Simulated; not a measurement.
# Ti4Pb: a trial structure relaxed, part 4 of 4

The task: take a trial cell of Ti4Pb to zero force and stress.

DFT PBE, scalar-relativistic, plane waves, PAW. The steps go on from the part before.

## (6) Variant: occupations.method tetrahedron, f_tol 0.005, max_displacement 0.05, accuracy medium, ecutwfc left out, width left out

input.yaml reads:

```yaml
crystal:
  lattice:
    - [-3.1131623986, 3.1131623986, 3.1131623986]
    - [3.1131623986, -3.1131623986, 3.1131623986]
    - [3.1131623986, 3.1131623986, -3.1131623986]
  atoms:
    - { symbol: Ti, position: [0.0, 0.5, 0.0], spin: 0.67 }
    - { symbol: Ti, position: [0.5, 0.5, 0.5], spin: 0.67 }
    - { symbol: Ti, position: [0.0, 0.0, 0.5], spin: 0.67 }
    - { symbol: Ti, position: [0.5, 0.0, 0.0], spin: 0.67 }
    - { symbol: Pb, position: [0.0, 0.0, 0.0] }
kpoints:
  mp_grid: { grid: [8, 8, 8] }
hamiltonian:
  xc: pbe
scf:
  occupations: { method: tetrahedron }
output:
  forces: true
  eigenvalues: true
  stress: true
magnetization:
  spin_polarized: true
relax:
  adjacent_minimum: "off"
  f_tol: 0.005
  max_steps: 80
  cell: { stress_tol: 0.05 }
  max_displacement: 0.05
accuracy: medium
```

Command:

```console
$ dft run input.yaml --threads 1 --pin off --max-ram 2560MiB --backend cpu --events-out ev --progress --plain --runs-dir out
```

What it wrote:

```text
Warning: relax: with tetrahedron occupations the Hellmann–Feynman forces and the energy need not agree along the walk (scf.occupations.method in the input reference, under Limitations); prefer a smearing scheme for the relaxation and re-run the relaxed geometry with tetrahedron occupations for the final energies/DOS
Warning: output.forces, output.stress, relax.cell or npt_langevin: where a Kohn–Sham band that disperses or a degenerate level is filled in part under the method tetrahedron, the forces or the stress that this run publishes need not agree with its energy (scf.occupations.method in the input reference, under Limitations); prefer a smearing scheme for the forces or the stress
Warning: RAYON_NUM_THREADS=1 ignored (pool sized by the plan → 1); use --threads N
Engine: dft, aarch64-unknown-linux-gnu
Pseudopotentials: kind: paw
Pseudopotential: Ti, paw, valence charge 12, recommended cutoff 420 eV (normal), Ti.paw
Pseudopotential: Pb, paw, valence charge 14, recommended cutoff 420 eV (normal), Pb.paw
Functional definition: PBE
  parameter kappa = 0.804
  parameter beta = 0.06672455060314922
  exchange = pbe_x(kappa = kappa, mu = beta*pi^2/3)
  correlation = pbe_c(beta = beta)
Crystal: 5 atoms, lattice volume = 120.688 Å³
Basis set: ecut = 420 eV, 2347 PW (Γ), exchange–correlation on 80×80×80 points (8 copies of the dense FFT grid, shifted against one another)
Bands: 39, of which v1, the nominal top of the filled ones, is band 31 counted from 1 (30 counted from 0)
Symmetry: 48 space group operations
Space group: Im-3m (ITA 229), of the structure as read, at distance tolerance 4.9e-5 Å
Magnetic group: BNS 229.140 (UNI 1642), of the structure as read, at distance tolerance 4.9e-5 Å
k-points: 29 of 512
Non-local potential: Ti, projectors of the file, l = 0: 3, l = 1: 2, l = 2: 3, l = 3: 1
Non-local potential: Pb, projectors of the file, l = 0: 2, l = 1: 2, l = 2: 2, l = 3: 2
PAW form: soft (Blöchl's): semilocal exchange-correlation on the pseudo side does not see the compensation charge
PAW one-centre angular grid: Ti, 590 points (default); XC on 64 Gauss nodes
PAW one-centre angular grid: Pb, 590 points (default); XC on 64 Gauss nodes
Initial density: superposition of atomic densities (chi_scale 0.1, normalization cell, long waves kept (reshape's long-wave potential 0.00 eV rms))
Starting moments: Σ|m| = 2.68 μB on 4 of 5 sites
Initial wavefunctions: pseudopotential atomic-orbital guess
Functional: x = pbe(κ = 0.804, μ = 0.2195149727645171), c = pbe(β = 0.06672455060314922)
SCF iter   1: F=—  HF=-21900.319779 eV  |F-HF|=—  |Δ(HF+E_count)|=         —  Δρ=2.75e-2 (↑2.36e-2 ↓2.75e-2)  dr2=2.78e0  dr2_m=1.65e-1  M=2.578 μB ∫|m|=2.578 μB  β_m=0.30  ethr=3.10e-3  ⟨swp⟩=6.0  Hψ=9676  notcnv=0
preconditioner: auto → Kerker (q_TF=auto, 2.442 Å⁻¹)  [metal: no gap  n_scr=18 (ndim 8)  ℏωp=18.5 eV  f_vac=0.000]
spin=Collinear: Kerker preconditioning applied to the charge; magnetization (m = ρ↑ − ρ↓) channel mixes plain (no charge-response kernel on spin).
SCF iter   2: F=—  HF=-21899.847623 eV  |F-HF|=—  |Δ(HF+E_count)|=   4.72e-1  Δρ=1.77e-2 (↑1.77e-2 ↓1.69e-2)  dr2=1.08e0  dr2_m=9.68e-2  M=2.634 μB ∫|m|=2.635 μB  β_m=0.30  ethr=3.10e-3  ⟨swp⟩=2.2  Hψ=3775  notcnv=0  defer=114
SCF iter   3: F=—  HF=-21899.625063 eV  |F-HF|=—  |Δ(HF+E_count)|=   2.23e-1  Δρ=1.15e-2 (↑1.15e-2 ↓6.29e-3)  dr2=9.74e-2  dr2_m=5.65e-2  M=2.690 μB ∫|m|=2.694 μB  β_m=0.30  ethr=1.74e-3  ⟨swp⟩=2.7  Hψ=3426  notcnv=0  defer=114
SCF iter   4: F=—  HF=-21899.668514 eV  |F-HF|=—  |Δ(HF+E_count)|=   4.35e-2  Δρ=6.21e-3 (↑6.21e-3 ↓5.12e-3)  dr2=1.53e-2  dr2_m=2.74e-2  M=2.771 μB ∫|m|=2.777 μB  β_m=1.00  ethr=1.57e-4  ⟨swp⟩=3.0  Hψ=4054  notcnv=0  defer=114
SCF iter   5: F=—  HF=-21899.713984 eV  |F-HF|=—  |Δ(HF+E_count)|=   4.55e-2  Δρ=2.63e-3 (↑2.63e-3 ↓2.27e-3)  dr2=2.64e-3  dr2_m=5.40e-3  M=3.010 μB ∫|m|=3.024 μB  β_m=1.00  ethr=2.48e-5  ⟨swp⟩=3.3  Hψ=4447  notcnv=0  defer=114
SCF iter   6: F=—  HF=-21899.724883 eV  |F-HF|=—  |Δ(HF+E_count)|=   1.09e-2  Δρ=1.83e-3 (↑1.83e-3 ↓1.79e-3)  dr2=2.05e-4  dr2_m=3.50e-3  M=3.203 μB ∫|m|=3.222 μB  β_m=1.00  ethr=4.25e-6  ⟨swp⟩=3.5  Hψ=4736  notcnv=0  defer=108
SCF iter   7: F=—  HF=-21899.730532 eV  |F-HF|=—  |Δ(HF+E_count)|=   5.65e-3  Δρ=1.72e-3 (↑1.54e-3 ↓1.72e-3)  dr2=1.38e-4  dr2_m=2.91e-3  M=3.378 μB ∫|m|=3.401 μB  β_m=1.00  ethr=3.31e-7  ⟨swp⟩=4.1  Hψ=5529  notcnv=0  defer=105
SCF iter   8: F=—  HF=-21899.734782 eV  |F-HF|=—  |Δ(HF+E_count)|=   4.25e-3  Δρ=1.59e-3 (↑1.59e-3 ↓1.56e-3)  dr2=4.02e-5  dr2_m=2.72e-3  M=3.544 μB ∫|m|=3.570 μB  β_m=1.00  ethr=2.23e-7  ⟨swp⟩=4.0  Hψ=5375  notcnv=0  defer=107
SCF iter   9: F=—  HF=-21899.737549 eV  |F-HF|=—  |Δ(HF+E_count)|=   2.77e-3  Δρ=1.58e-3 (↑1.58e-3 ↓1.58e-3)  dr2=2.44e-5  dr2_m=2.76e-3  M=3.710 μB ∫|m|=3.739 μB  β_m=1.00  ethr=6.48e-8  ⟨swp⟩=4.4  Hψ=5506  notcnv=0  defer=107
SCF iter  10: F=—  HF=-21899.739991 eV  |F-HF|=—  |Δ(HF+E_count)|=   2.44e-3  Δρ=1.43e-3 (↑1.40e-3 ↓1.43e-3)  dr2=1.09e-5  dr2_m=2.20e-3  M=3.855 μB ∫|m|=3.887 μB  β_m=1.00  ethr=3.93e-8  ⟨swp⟩=4.6  Hψ=5586  notcnv=0  defer=110
SCF iter  11: F=—  HF=-21899.741638 eV  |F-HF|=—  |Δ(HF+E_count)|=   1.65e-3  Δρ=1.02e-3 (↑1.02e-3 ↓9.87e-4)  dr2=1.98e-5  dr2_m=1.10e-3  M=3.950 μB ∫|m|=3.986 μB  β_m=1.00  ethr=1.76e-8  ⟨swp⟩=4.9  Hψ=5904  notcnv=0  defer=110
SCF iter  12: F=—  HF=-21899.743769 eV  |F-HF|=—  |Δ(HF+E_count)|=   2.13e-3  Δρ=5.61e-4 (↑5.15e-4 ↓5.61e-4)  dr2=1.07e-5  dr2_m=3.17e-4  M=3.992 μB ∫|m|=4.032 μB  β_m=0.30  ethr=1.76e-8  ⟨swp⟩=4.7  Hψ=5640  notcnv=0  defer=111
Mixer restart at iter 12: flushing history
spin-set hold released at iteration 12 (site moments contracting): the magnetisation degrees of freedom join the quasi-Newton model from the next iteration; the mixer history was flushed
SCF iter  13: F=—  HF=-21899.746211 eV  |F-HF|=—  |Δ(HF+E_count)|=   2.44e-3  Δρ=5.33e-4 (↑5.30e-4 ↓5.33e-4)  dr2=8.92e-6  dr2_m=3.09e-4  M=3.999 μB ∫|m|=4.040 μB  β_m=0.65  ethr=1.72e-8  ⟨swp⟩=4.1  Hψ=5008  notcnv=0  defer=114
SCF iter  14: F=—  HF=-21899.749153 eV  |F-HF|=—  |Δ(HF+E_count)|=   2.94e-3  Δρ=1.57e-4 (↑8.59e-5 ↓1.57e-4)  dr2=2.46e-5  dr2_m=1.26e-5  M=4.000 μB ∫|m|=4.047 μB  β_m=0.68  ethr=1.44e-8  ⟨swp⟩=5.5  Hψ=6154  notcnv=0  defer=114
SCF iter  15: F=—  HF=-21899.749197 eV  |F-HF|=—  |Δ(HF+E_count)|=   4.36e-5  Δρ=8.62e-5 (↑6.97e-5 ↓8.62e-5)  dr2=4.67e-6  dr2_m=5.57e-6  M=4.000 μB ∫|m|=4.047 μB  β_m=0.84  ethr=1.44e-8  ⟨swp⟩=3.4  Hψ=4818  notcnv=0  defer=114
SCF iter  16: F=—  HF=-21899.749212 eV  |F-HF|=—  |Δ(HF+E_count)|=   1.52e-5  Δρ=4.81e-5 (↑2.41e-5 ↓4.81e-5)  dr2=1.84e-6  dr2_m=1.32e-6  M=4.000 μB ∫|m|=4.047 μB  β_m=0.86  ethr=7.53e-9  ⟨swp⟩=3.3  Hψ=4691  notcnv=0  defer=114
SCF iter  17: F=—  HF=-21899.749217 eV  |F-HF|=—  |Δ(HF+E_count)|=   5.39e-6  Δρ=8.10e-6 (↑7.01e-6 ↓8.10e-6)  dr2=1.90e-7  dr2_m=4.29e-8  M=4.000 μB ∫|m|=4.048 μB  β_m=0.93  ethr=2.96e-9  ⟨swp⟩=3.3  Hψ=4441  notcnv=0  defer=114
SCF iter  18: F=—  HF=-21899.749219 eV  |F-HF|=—  |Δ(HF+E_count)|=   1.21e-6  Δρ=2.68e-6 (↑2.68e-6 ↓2.08e-6)  dr2=1.53e-8  dr2_m=4.46e-9  M=4.000 μB ∫|m|=4.048 μB  β_m=0.97  ethr=3.06e-10  ⟨swp⟩=4.1  Hψ=4565  notcnv=0  defer=115
SCF iter  19: F=—  HF=-21899.749219 eV  |F-HF|=—  |Δ(HF+E_count)|=   7.83e-8  Δρ=7.91e-7 (↑7.91e-7 ↓6.20e-7)  dr2=1.18e-9  dr2_m=3.18e-10  M=4.000 μB ∫|m|=4.048 μB  β_m=0.96  ethr=2.46e-11  ⟨swp⟩=3.7  Hψ=3806  notcnv=0  defer=114
iter 20 did not close the SCF: its close was put off until two iterations running show no level that it waits for move by more than its bar (scf_convergence_deferred on its scf_iter line)
SCF iter  20: F=-21899.749219 eV  HF=-21899.749219 eV  |F-HF|=5.46e-11  |Δ(HF+E_count)|=   4.67e-8  Δρ=1.54e-7 (↑1.34e-7 ↓1.54e-7)  dr2=3.35e-11  dr2_m=1.50e-11  M=4.000 μB ∫|m|=4.048 μB  β_m=0.98  ethr=1.00e-12  ⟨swp⟩=3.8  Hψ=9265  notcnv=0
iter 21 did not close the SCF: its close was put off until two iterations running show no level that it waits for move by more than its bar (scf_convergence_deferred on its scf_iter line)
SCF iter  21: F=-21899.749219 eV  HF=-21899.749219 eV  |F-HF|=3.64e-12  |Δ(HF+E_count)|=   2.16e-8  Δρ=3.10e-8 (↑3.10e-8 ↓2.50e-8)  dr2=1.59e-12  dr2_m=5.27e-13  M=4.000 μB ∫|m|=4.048 μB  β_m=0.99  ethr=1.00e-12  ⟨swp⟩=3.4  Hψ=7451  notcnv=0
SCF iter  22: F=-21899.749219 eV  HF=-21899.749219 eV  |F-HF|=7.28e-12  |Δ(HF+E_count)|=   3.97e-9  Δρ=6.76e-9 (↑6.76e-9 ↓6.23e-9)  dr2=1.59e-13  dr2_m=2.08e-14  M=4.000 μB ∫|m|=4.048 μB  ethr=1.00e-12  ⟨swp⟩=2.0  Hψ=5213  notcnv=0
SCF 1 converged in 22 iterations: F = -21899.749219 eV  dr2 = 1.59e-13
relax step   1: F+E_penalty+E_count = -21899.74921852 eV  Δ(F+E_penalty+E_count) = +0.000e0 eV  max|allowed force component| = 2.146e-29 eV/Å  Δτ_max = 0.0000 Å  P = +1.313 GPa  Ω = 120.688 Å³  (22 SCF iters, accepted)
[... 19 lines left out ...]
relax step   2: F+E_penalty+E_count = -21899.75149077 eV  Δ(F+E_penalty+E_count) = -2.272e-3 eV  max|allowed force component| = 1.252e-29 eV/Å  Δτ_max = 0.0000 Å  P = -1.057 GPa  Ω = 124.789 Å³  energy of the carried Pulay correction = -3.819e-4 eV  (10 SCF iters, accepted)
[... 14 lines left out ...]
relax step   3: F+E_penalty+E_count = -21899.75784537 eV  Δ(F+E_penalty+E_count) = -6.355e-3 eV  max|allowed force component| = 6.605e-29 eV/Å  Δτ_max = 0.0000 Å  P = -0.033 GPa  Ω = 122.927 Å³  energy of the carried Pulay correction = -2.101e-4 eV  (9 SCF iters, accepted)
[... 10 lines left out ...]
relax step   4: F+E_penalty+E_count = -21899.75803832 eV  Δ(F+E_penalty+E_count) = -1.929e-4 eV  max|allowed force component| = 6.311e-29 eV/Å  Δτ_max = 0.0000 Å  P = -0.034 GPa  Ω = 122.927 Å³  stress off target by 3.40e-2 GPa  SCF on the basis re-selected at this cell (its energy is not comparable with the rows above)  (6 SCF iters)
basis re-selected at this cell: Δ(F+E_penalty+E_count) = -1.929e-4 eV, ΔP = -0.001 GPa vs the last step (what re-selecting the basis moved, of the pressure what is left beyond the Pulay correction that the steps carried, after the strain that the cell walked since its last selection, with what the two solves' SCF thresholds leave and, on support functions, any second-order correction that the steps lacked; it is no measure of the basis error at this ecutwfc). This SCF's stress stands 3.40e-2 GPa from its target on what of the cell is left free (relax.cell.stress_tol is 5.00e-2 GPa) and its largest allowed force component is 6.31e-29 eV/Å (relax.f_tol is 5.00e-3 eV/Å): within both
SCF converged after 6 iterations
Stability not checked: this state was not tested for a lower state beside it, because cold or Methfessel-Paxton smearing, or corrected tetrahedra, fill the levels in a way that the test cannot read (fill_not_monotonic; see scf.lower_state_search)
Magnetization: 4.0007 μB (33.0004 up, 28.9996 down)
Absolute magnetization: 4.0545 μB (∫|ρ↑−ρ↓|, with the PAW one-centre terms)
Spin contamination: 0.0369 ħ² per cell (⟨S²⟩ above its minimum at these occupations)
Per-site moments (μB) at R_I (Å): [(0.7214203761170626, 1.1189664069560321), (0.7214203761170634, 1.1189664069560321), (0.7214203761170627, 1.1189664069560321), (0.7214203761170626, 1.1189664069560321), (-0.003904045414179146, 1.1189664069560321)]
Free energy (F): -21899.758038 eV
Harris-Foulkes:  -21899.758038 eV  (|F-HF|=1.09e-11)
Internal energy: -21899.757517 eV  (E = F + TS)
E sigma→0 (E₀):  -21899.758038 eV
Entropy (-TS):   -0.000522 eV (-0.104 meV/atom)
Fermi energy:    9.703171 eV
--- Per-component energies (eV) ---
  E_band       = -875.938753
  E_kinetic    = 1376.729041
  E_local      = -5525.461372  (includes V_loc(G=0)·N_el)
  E_nonlocal   = 390.027437
  E_hartree    = 2263.341396
  E_xc         = -604.623772
  E_vxc        = -612.612678  (∫ρ·V_xc dr)
  E_paw        = -14604.112830  (= ΣΔE_a)
  E_vpaw       = -1031.304190  (= ΣTr[D̂ρ^β])
  E_aug_tail   = 0.000496  (compensation charges beyond the density's cutoff)
  E_ewald      = -5195.657910
  E_smearing   = -0.000522  (= −TS)
  E_closure    = -0.000000  (closes the sum)
  Σ components = -21899.758038   (vs F -21899.758038, Δ=0.00e0)
--- Forces (eV/Å), atoms counted from 1 ---
  atom   1  Ti     0.00000000    -0.00000000    -0.00000000
  atom   2  Ti     0.00000000    -0.00000000     0.00000000
  atom   3  Ti     0.00000000     0.00000000     0.00000000
  atom   4  Ti     0.00000000    -0.00000000     0.00000000
  atom   5  Pb    -0.00000000     0.00000000    -0.00000000
  max |Σ_I F_I| component: 2.26e-28 eV/Å
--- Stress (GPa, compression-positive) ---
       -0.034030       0.000000      -0.000000
       -0.000000      -0.034030      -0.000000
        0.000000      -0.000000      -0.034030
  P = ⅓ Tr σ = -0.0340 GPa (-0.340 kbar)
--- Band table (eV; the first three rows and the last of 58) ---
  k-point 0 ↑: bands = ["-47.8470", "-47.8137", "-47.8137", "-47.8137", "-24.1919", "-24.1919", "-24.1919", "-24.1718", "-24.1718", "-24.1718", "-24.0220", "-24.0220", "-24.0220", "-23.9988", "-23.9901", "-23.9901", "-7.3403", "-7.3403", "-7.3403", "-7.1663", "-7.1663", "-0.5597", "6.4159", "8.1716", "8.1716", "8.4049", "8.4049", "8.5336", "8.5336", "8.5336", "8.7218", "8.7218", "8.7218", "10.7055", "10.7055", "10.7055", "10.8085", "10.8085", "10.8085"]
[... 3 lines left out ...]
--- Relaxed structure (3 steps of the walk, 3 accepted, 1 SCFs on fresh bases) ---
  F+E_penalty+E_count = -21899.75803832 eV   max|allowed force component| = 6.311e-29 eV/Å   (the final SCF, on the basis selected at the relaxed cell)
  cell:  # Å, volume = 122.9270 Å³
    - [-3.132293606158611, 3.132293606158611, 3.132293606158611]
    - [3.132293606158611, -3.132293606158611, 3.132293606158611]
    - [3.132293606158611, 3.132293606158611, -3.132293606158611]
  atoms:
    - { symbol: Ti, position: [0.0, 0.49999999999999994, 0.0] }
    - { symbol: Ti, position: [0.49999999999999994, 0.49999999999999994, 0.49999999999999994] }
    - { symbol: Ti, position: [0.0, 0.0, 0.49999999999999994] }
    - { symbol: Ti, position: [0.49999999999999994, 0.0, 0.0] }
    - { symbol: Pb, position: [-1.0955101297340374e-36, -4.607586722154485e-36, -8.023000656042733e-36] }
```

Run time: 80 s. Hardware: 1 thread of Arm Neoverse V2, shared host; peak memory 0.53 GiB.

```tsv
run	ending	energy change	pressure (GPa)	gap (eV)	abs. moment (μB)	force (eV/Å)	cycles	time
step 5	converged	0	0.0	0.00	4.08	0.00	-	73 s
variant	converged	-0.2 meV/atom (σ→0)	0.0	0.00	4.05	0.00	47	80 s
```

Changing the smearing, convergence setting and walk settings hardly moves the energy: -0.2 meV/atom.

## (7) Summary of results

The summary covers parts 1 to 4. Changes of volume or cell count from the first structure of part 1.

| quantity | value |
| --- | --- |
| symmetry at the end (tolerance 0.05 Å) | space group Im-3m (No. 229) |
| conventional cell | a = 6.265 Å, b = 6.265 Å, c = 6.265 Å, α = 90.00°, β = 90.00°, γ = 90.00° |
| volume | 24.59 Å³/atom |
| energy over the elements | +1.06 eV/atom |
| gap on the mesh | none (metal) |
| total moment | 4.03 μB/cell |

The symmetry goes from space group I-43m (No. 217) to space group Im-3m (No. 229), and the volume per atom grows by 16.6 % from the first guess. The formation energy is positive, so the separate elements lie lower. No finished test with a distortion of lower symmetry is shown, so the end may be a saddle point. The runs treat Pb without spin-orbit coupling. Where forces pass 15 eV/Å atoms stand far too close, the PAW spheres overlap strongly and those numbers are rough. Other magnetic orders were not searched.
